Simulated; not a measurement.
# InSb: an internal coordinate against the cell, part 2 of 2

A grid of calculations on InSb (Pmm2, No. 25; 2 atoms in the cell), to see where the energy is lowest and how it rises around there.

DFT PBE, scalar-relativistic, plane waves, PAW. The steps go on from the part before.

**8. Grid point (−0.10 Å, 32.16 Å³)**

input.yaml reads:

```yaml
crystal:
  lattice:
    - [3.1712074731, 0.0, 0.0]
    - [0.0, 6.3957162664, 0.0]
    - [0.0, 0.0, 3.1711638806]
  atoms:
    - { symbol: In, position: [0.0, 0.0, 0.1241832772] }
    - { symbol: Sb, position: [0.0, 0.5, 0.0934632023] }
basis:
  ecutwfc: 420
kpoints:
  mp_grid: { grid: [14, 8, 14] }
hamiltonian:
  xc: pbe
  pseudopotentials: { kind: paw, paw: { folder: soft_1 } }
scf:
  occupations: { method: gaussian, width: 0.15 }
output:
  forces: true
  stress: true
  eigenvalues: true
  write_density: true
  write_potential: true
  elf: true
  volumetric_format: npy
```

On the command line:

```
> dft run input.yaml --threads 2 --pin off --max-ram 4096MiB --backend cpu --events-out ev --progress --plain --runs-dir out
```

Standard output (excerpt; [...] marks lines left out):

```text
Warning: RAYON_NUM_THREADS=2 ignored (pool sized by the plan → 2); use --threads N
[...]
Pseudopotentials: kind: paw
Pseudopotential: In, paw, valence charge 13, recommended cutoff 420 eV (normal), <dir>
Pseudopotential: Sb, paw, valence charge 15, recommended cutoff 420 eV (normal), <dir>
Functional definition: PBE
[...]
Crystal: 2 atoms, lattice volume = 64.318 Å³
Basis set: ecut = 420 eV, 1245 PW (Γ), exchange–correlation on 48×90×48 points (8 copies of the dense FFT grid, shifted against one another)
Bands: 18, of which v1, the nominal top of the filled ones, is band 14 counted from 1 (13 counted from 0)
Symmetry: 4 space group operations
Space group: Pmm2 (ITA 25), of the structure as read, at distance tolerance 4.0e-5 Å
k-points: 320 of 1568 (time reversal used)
[...]
SCF iter   1: F=—  HF=-12082.581152 eV  |F-HF|=—  |Δ(HF+E_count)|=         —  Δρ=2.10e-2  dr2=1.48e0  ethr=3.10e-3  ⟨swp⟩=5.7  Hψ=29004  notcnv=0
[...]
SCF iter   8: F=-12082.313666 eV  HF=-12082.313666 eV  |F-HF|=3.94e-9  |Δ(HF+E_count)|=   4.98e-8  Δρ=4.57e-6  dr2=1.54e-8  ethr=3.57e-10  ⟨swp⟩=11.4  Hψ=46081  notcnv=0
[...]
SCF converged after 8 iterations
Free energy (F): -12082.313666 eV
[...]
E sigma→0 (E₀):  -12082.306728 eV
Entropy (-TS):   -0.013875 eV (-6.938 meV/atom)
Fermi energy:    8.276225 eV
[...]
--- Forces (eV/Å), atoms counted from 1 ---
  atom   1  In     0.00000000     0.00000000    -0.00676077
  atom   2  Sb     0.00000000     0.00000000     0.00676220
[...]
--- Stress (GPa, compression-positive) ---
       -2.819063       0.000000       0.000000
        0.000000      -2.564331       0.000000
        0.000000       0.000000      -2.796682
  P = ⅓ Tr σ = -2.7267 GPa (-27.267 kbar)
--- Band table (eV; the first three rows and the last of 320) ---
  k-point 0: bands = ["-20.7389", "-20.6284", "-20.6010", "-20.5805", "-20.5805", "-6.5442", "-6.3488", "-6.0809", "-6.0808", "-6.0212", "-2.7312", "1.7135", "4.2021", "12.1325", "12.1361", "13.1121", "16.0283", "16.3668"]
[...]
```

Run time: 27 s. Hardware: 2 threads of Arm Neoverse V1, shared host; peak memory 0.61 GiB.

Density in a lattice plane of the grid's cell (edges 6.40 and 3.17 Å, at 0.000 of the third edge), which holds In and Sb.

Ten even steps from '0' (0.05 e/Å³) to '9' (15.13 e/Å³):
```
110000000001210000000001
000000000000000000000000
000000000000000000000000
000000000000000000000000
000000000000000000000000
000000000000000000000000
221000000001110000000012
542000000024642000000024
652000000037973000000025
431000000025752000000013
```
Columns run along the first of these edges and rows up along the second, over one cell in 24 and 10 even steps from the bottom left corner. Atoms in the plane (fractional): In at (0.00, 0.12), Sb at (0.50, 0.09).

ELF in the same plane.

Ten even steps from '0' (0.01) to '9' (0.58):
```
334444699754345799644443
444443468877677886434444
555432235788888753223455
555431124678887642113455
444432235788888753223444
444444468877777886444444
124444689764346798644442
002445798631013689754420
001445898620102689854410
003445798631013689754430
```
Columns run along the first of these edges and rows up along the second, over one cell in 24 and 10 even steps from the bottom left corner. Atoms in the plane (fractional): In at (0.00, 0.12), Sb at (0.50, 0.09).

Both are smooth fields of the valence electrons: close to the nuclei they are not physical.

Outside the cores ELF peaks at 0.59 on the Sb–In line, 1.4 Å from Sb; 0.52 on the Sb–Sb line, 1.4 Å from Sb.

That is 22.1 meV/atom from the zero.

**9. Point (−0.10 Å, 27.39 Å³)**

Edit input.yaml of step 8 so:

```diff
@@ -2,5 +2,5 @@
   lattice:
-    - [3.1712074731, 0.0, 0.0]
-    - [0.0, 6.3957162664, 0.0]
-    - [0.0, 0.0, 3.1711638806]
+    - [3.006174911, 0.0, 0.0]
+    - [0.0, 6.0628772924, 0.0]
+    - [0.0, 0.0, 3.0061335871]
   atoms:
@@ -21,5 +21 @@
   eigenvalues: true
-  write_density: true
-  write_potential: true
-  elf: true
-  volumetric_format: npy
```

On the command line:

```
> dft run input.yaml --threads 2 --pin off --max-ram 4096MiB --backend cpu --events-out ev --progress --plain --runs-dir out
```

Standard output (excerpt; [...] marks lines left out):

```text
Warning: RAYON_NUM_THREADS=2 ignored (pool sized by the plan → 2); use --threads N
[...]
[... 4 set-up lines as earlier in the session ...]
[...]
Crystal: 2 atoms, lattice volume = 54.790 Å³
Basis set: ecut = 420 eV, 1045 PW (Γ), exchange–correlation on 48×90×48 points (8 copies of the dense FFT grid, shifted against one another)
Bands: 18, of which v1, the nominal top of the filled ones, is band 14 counted from 1 (13 counted from 0)
[... 2 set-up lines as earlier in the session ...]
k-points: 320 of 1568 (time reversal used)
[...]
SCF iter   1: F=—  HF=-12082.585137 eV  |F-HF|=—  |Δ(HF+E_count)|=         —  Δρ=2.40e-2  dr2=1.51e0  ethr=3.10e-3  ⟨swp⟩=5.8  Hψ=29275  notcnv=0
[...]
SCF iter   8: F=-12082.297166 eV  HF=-12082.297166 eV  |F-HF|=2.36e-10  |Δ(HF+E_count)|=   7.37e-8  Δρ=4.66e-6  dr2=2.13e-8  ethr=3.57e-10  ⟨swp⟩=7.3  Hψ=28040  notcnv=0
[...]
SCF converged after 8 iterations
Free energy (F): -12082.297166 eV
[...]
E sigma→0 (E₀):  -12082.290667 eV
Entropy (-TS):   -0.012998 eV (-6.499 meV/atom)
Fermi energy:    10.495743 eV
[...]
--- Forces (eV/Å), atoms counted from 1 ---
  atom   1  In     0.00000000     0.00000000     0.00093963
  atom   2  Sb     0.00000000     0.00000000    -0.00093885
[...]
--- Stress (GPa, compression-positive) ---
        4.619439       0.000000       0.000000
        0.000000       3.963619       0.000000
        0.000000       0.000000       4.655600
  P = ⅓ Tr σ = 4.4129 GPa (44.129 kbar)
--- Band table (eV; the first three rows and the last of 320) ---
  k-point 0: bands = ["-18.7191", "-18.5657", "-18.4765", "-18.4690", "-18.4689", "-4.5860", "-4.3503", "-3.9090", "-3.9088", "-3.7980", "-1.5162", "3.4459", "5.5449", "14.9927", "14.9982", "15.9248", "18.7166", "19.2642"]
[...]
```

It took 17 s on 2 threads of Arm Neoverse V1, shared host; peak memory 0.57 GiB.

Energy on the map's scale: 30.3 meV/atom.

**10. The run at (−0.05 Å, 31.36 Å³)**

input.yaml reads:

```yaml
crystal:
  lattice:
    - [3.1448908357, 0.0, 0.0]
    - [0.0, 6.3426406644, 0.0]
    - [0.0, 0.0, 3.1448476049]
  atoms:
    - { symbol: In, position: [0.0, 0.0, 0.1241832772] }
    - { symbol: Sb, position: [0.0, 0.5, 0.1096399625] }
basis:
  ecutwfc: 420
kpoints:
  mp_grid: { grid: [14, 8, 14] }
hamiltonian:
  xc: pbe
  pseudopotentials: { kind: paw, paw: { folder: soft_1 } }
scf:
  occupations: { method: gaussian, width: 0.15 }
output:
  forces: true
  stress: true
  eigenvalues: true
```

On the command line:

```
> dft run input.yaml --threads 2 --pin off --max-ram 4096MiB --backend cpu --events-out ev --progress --plain --runs-dir out
```

Standard output (excerpt; [...] marks lines left out):

```text
Warning: RAYON_NUM_THREADS=2 ignored (pool sized by the plan → 2); use --threads N
[...]
[... 4 set-up lines as earlier in the session ...]
[...]
Crystal: 2 atoms, lattice volume = 62.730 Å³
Basis set: ecut = 420 eV, 1229 PW (Γ), exchange–correlation on 48×90×48 points (8 copies of the dense FFT grid, shifted against one another)
Bands: 18, of which v1, the nominal top of the filled ones, is band 14 counted from 1 (13 counted from 0)
[... 2 set-up lines as earlier in the session ...]
k-points: 320 of 1568 (time reversal used)
[...]
SCF iter   1: F=—  HF=-12082.608468 eV  |F-HF|=—  |Δ(HF+E_count)|=         —  Δρ=2.14e-2  dr2=1.49e0  ethr=3.10e-3  ⟨swp⟩=5.7  Hψ=29027  notcnv=0
[...]
SCF iter   8: F=-12082.337260 eV  HF=-12082.337260 eV  |F-HF|=1.85e-9  |Δ(HF+E_count)|=   9.44e-8  Δρ=4.64e-6  dr2=1.94e-8  ethr=3.57e-10  ⟨swp⟩=7.4  Hψ=28337  notcnv=0
[...]
SCF converged after 8 iterations
Free energy (F): -12082.337260 eV
[...]
E sigma→0 (E₀):  -12082.330600 eV
Entropy (-TS):   -0.013319 eV (-6.660 meV/atom)
Fermi energy:    8.600490 eV
[...]
--- Forces (eV/Å), atoms counted from 1 ---
  atom   1  In     0.00000000     0.00000000    -0.00283339
  atom   2  Sb     0.00000000     0.00000000     0.00283378
[...]
--- Stress (GPa, compression-positive) ---
       -2.025622       0.000000       0.000000
        0.000000      -1.844783       0.000000
        0.000000       0.000000      -2.019988
  P = ⅓ Tr σ = -1.9635 GPa (-19.635 kbar)
--- Band table (eV; the first three rows and the last of 320) ---
  k-point 0: bands = ["-20.4409", "-20.3250", "-20.2899", "-20.2711", "-20.2711", "-6.2539", "-6.0522", "-5.7620", "-5.7620", "-5.6956", "-2.5525", "1.9645", "4.3958", "12.5528", "12.5539", "13.5277", "16.4537", "16.8629"]
[...]
```

Run time: 18 s. Hardware: 2 threads of Arm Neoverse V1, shared host; peak memory 0.61 GiB.

On the map this point reads 10.3 meV/atom.

**11. Point (−0.10 Å, 28.19 Å³)**

input.yaml reads:

```yaml
crystal:
  lattice:
    - [3.0349418027, 0.0, 0.0]
    - [0.0, 6.1208945865, 0.0]
    - [0.0, 0.0, 3.0349000832]
  atoms:
    - { symbol: In, position: [0.0, 0.0, 0.1241832772] }
    - { symbol: Sb, position: [0.0, 0.5, 0.0934632023] }
basis:
  ecutwfc: 420
kpoints:
  mp_grid: { grid: [14, 8, 14] }
hamiltonian:
  xc: pbe
  pseudopotentials: { kind: paw, paw: { folder: soft_1 } }
scf:
  occupations: { method: gaussian, width: 0.15 }
output:
  forces: true
  stress: true
  eigenvalues: true
  write_density: true
  write_potential: true
  elf: true
  volumetric_format: npy
```

On the command line:

```
> dft run input.yaml --threads 2 --pin off --max-ram 4096MiB --backend cpu --events-out ev --progress --plain --runs-dir out
```

Standard output (excerpt; [...] marks lines left out):

```text
[...]
SCF converged after 8 iterations
Free energy (F): -12082.332221 eV
[...]
E sigma→0 (E₀):  -12082.325891 eV
Entropy (-TS):   -0.012659 eV (-6.329 meV/atom)
Fermi energy:    10.074734 eV
[...]
--- Forces (eV/Å), atoms counted from 1 ---
  atom   1  In     0.00000000     0.00000000    -0.00099706
  atom   2  Sb     0.00000000     0.00000000     0.00099949
[...]
--- Stress (GPa, compression-positive) ---
        2.836141       0.000000       0.000000
        0.000000       2.408585       0.000000
        0.000000       0.000000       2.869367
  P = ⅓ Tr σ = 2.7047 GPa (27.047 kbar)
--- Band table (eV; the first three rows and the last of 320) ---
  k-point 0: bands = ["-19.0972", "-18.9531", "-18.8772", "-18.8671", "-18.8670", "-4.9513", "-4.7223", "-4.3181", "-4.3179", "-4.2176", "-1.7448", "3.1148", "5.2890", "14.4549", "14.4599", "15.3956", "18.2074", "18.7237"]
[...]
```

Run time: 23 s. Hardware: 2 threads of Arm Neoverse V1, shared host; peak memory 0.57 GiB.

On the map this point reads 12.8 meV/atom.

**12. The map**

49 points were computed. Energies in meV/atom, from the relaxed crystal:

```csv
"volume per atom at fixed shape (Å³) ↓, shift of Sb2 along [0 0 1], its symmetry partners moved alike (measured in the relaxed cell) (Å) →",−0.15,−0.10,−0.05,0.00,0.05,0.10,0.15
32.16,22.3,22.1,21.9,21.9,22.0,22.1,22.3
31.36,10.6,10.4,10.3,10.2,10.3,10.4,10.6
30.57,3.0,2.8,2.7,2.7,2.7,2.8,3.0
29.78,0.2,0.1,0.0,0.0,0.0,0.1,0.3
28.98,3.2,3.1,3.0,3.0,3.0,3.1,3.2
28.19,12.8,12.8,12.8,12.8,12.8,12.8,12.8
27.39,30.3,30.3,30.3,30.3,30.3,30.3,30.3
```

The pressure (GPa) at each point:

```csv
"volume per atom at fixed shape (Å³) ↓, shift of Sb2 along [0 0 1], its symmetry partners moved alike (measured in the relaxed cell) (Å) →",−0.15,−0.10,−0.05,0.00,0.05,0.10,0.15
32.16,−2.7,−2.7,−2.7,−2.7,−2.7,−2.7,−2.7
31.36,−2.0,−2.0,−2.0,−2.0,−2.0,−2.0,−2.0
30.57,−1.1,−1.1,−1.1,−1.1,−1.1,−1.1,−1.1
29.78,0.0,0.0,0.0,0.0,0.0,0.0,0.0
28.98,1.2,1.2,1.2,1.3,1.2,1.2,1.2
28.19,2.7,2.7,2.7,2.7,2.7,2.7,2.7
27.39,4.4,4.4,4.4,4.4,4.4,4.4,4.4
```

**13. Outcome**

This closing draws on all 2 parts.

| quantity | value |
| --- | --- |
| lowest point | (0.00 Å, 29.78 Å³), 0.0 meV/atom |
| highest computed point | (0.00 Å, 27.39 Å³), 30.3 meV/atom above the lowest |
| pressure (GPa) | −2.7 at (0.15 Å, 32.16 Å³) to 4.4 at (0.00 Å, 27.39 Å³); 0.0 at the lowest point |
| time for all points | 15 min on 2 threads, shared host |

**Reading.** The lowest computed point is at (0.00 Å, 29.78 Å³), which is the relaxed crystal itself. The highest computed point, (0.00 Å, 27.39 Å³), lies 30.3 meV/atom above the lowest. With the other coordinates free, the energies away from the reference would be the same or lower. Spin-orbit coupling is left out for Sb.
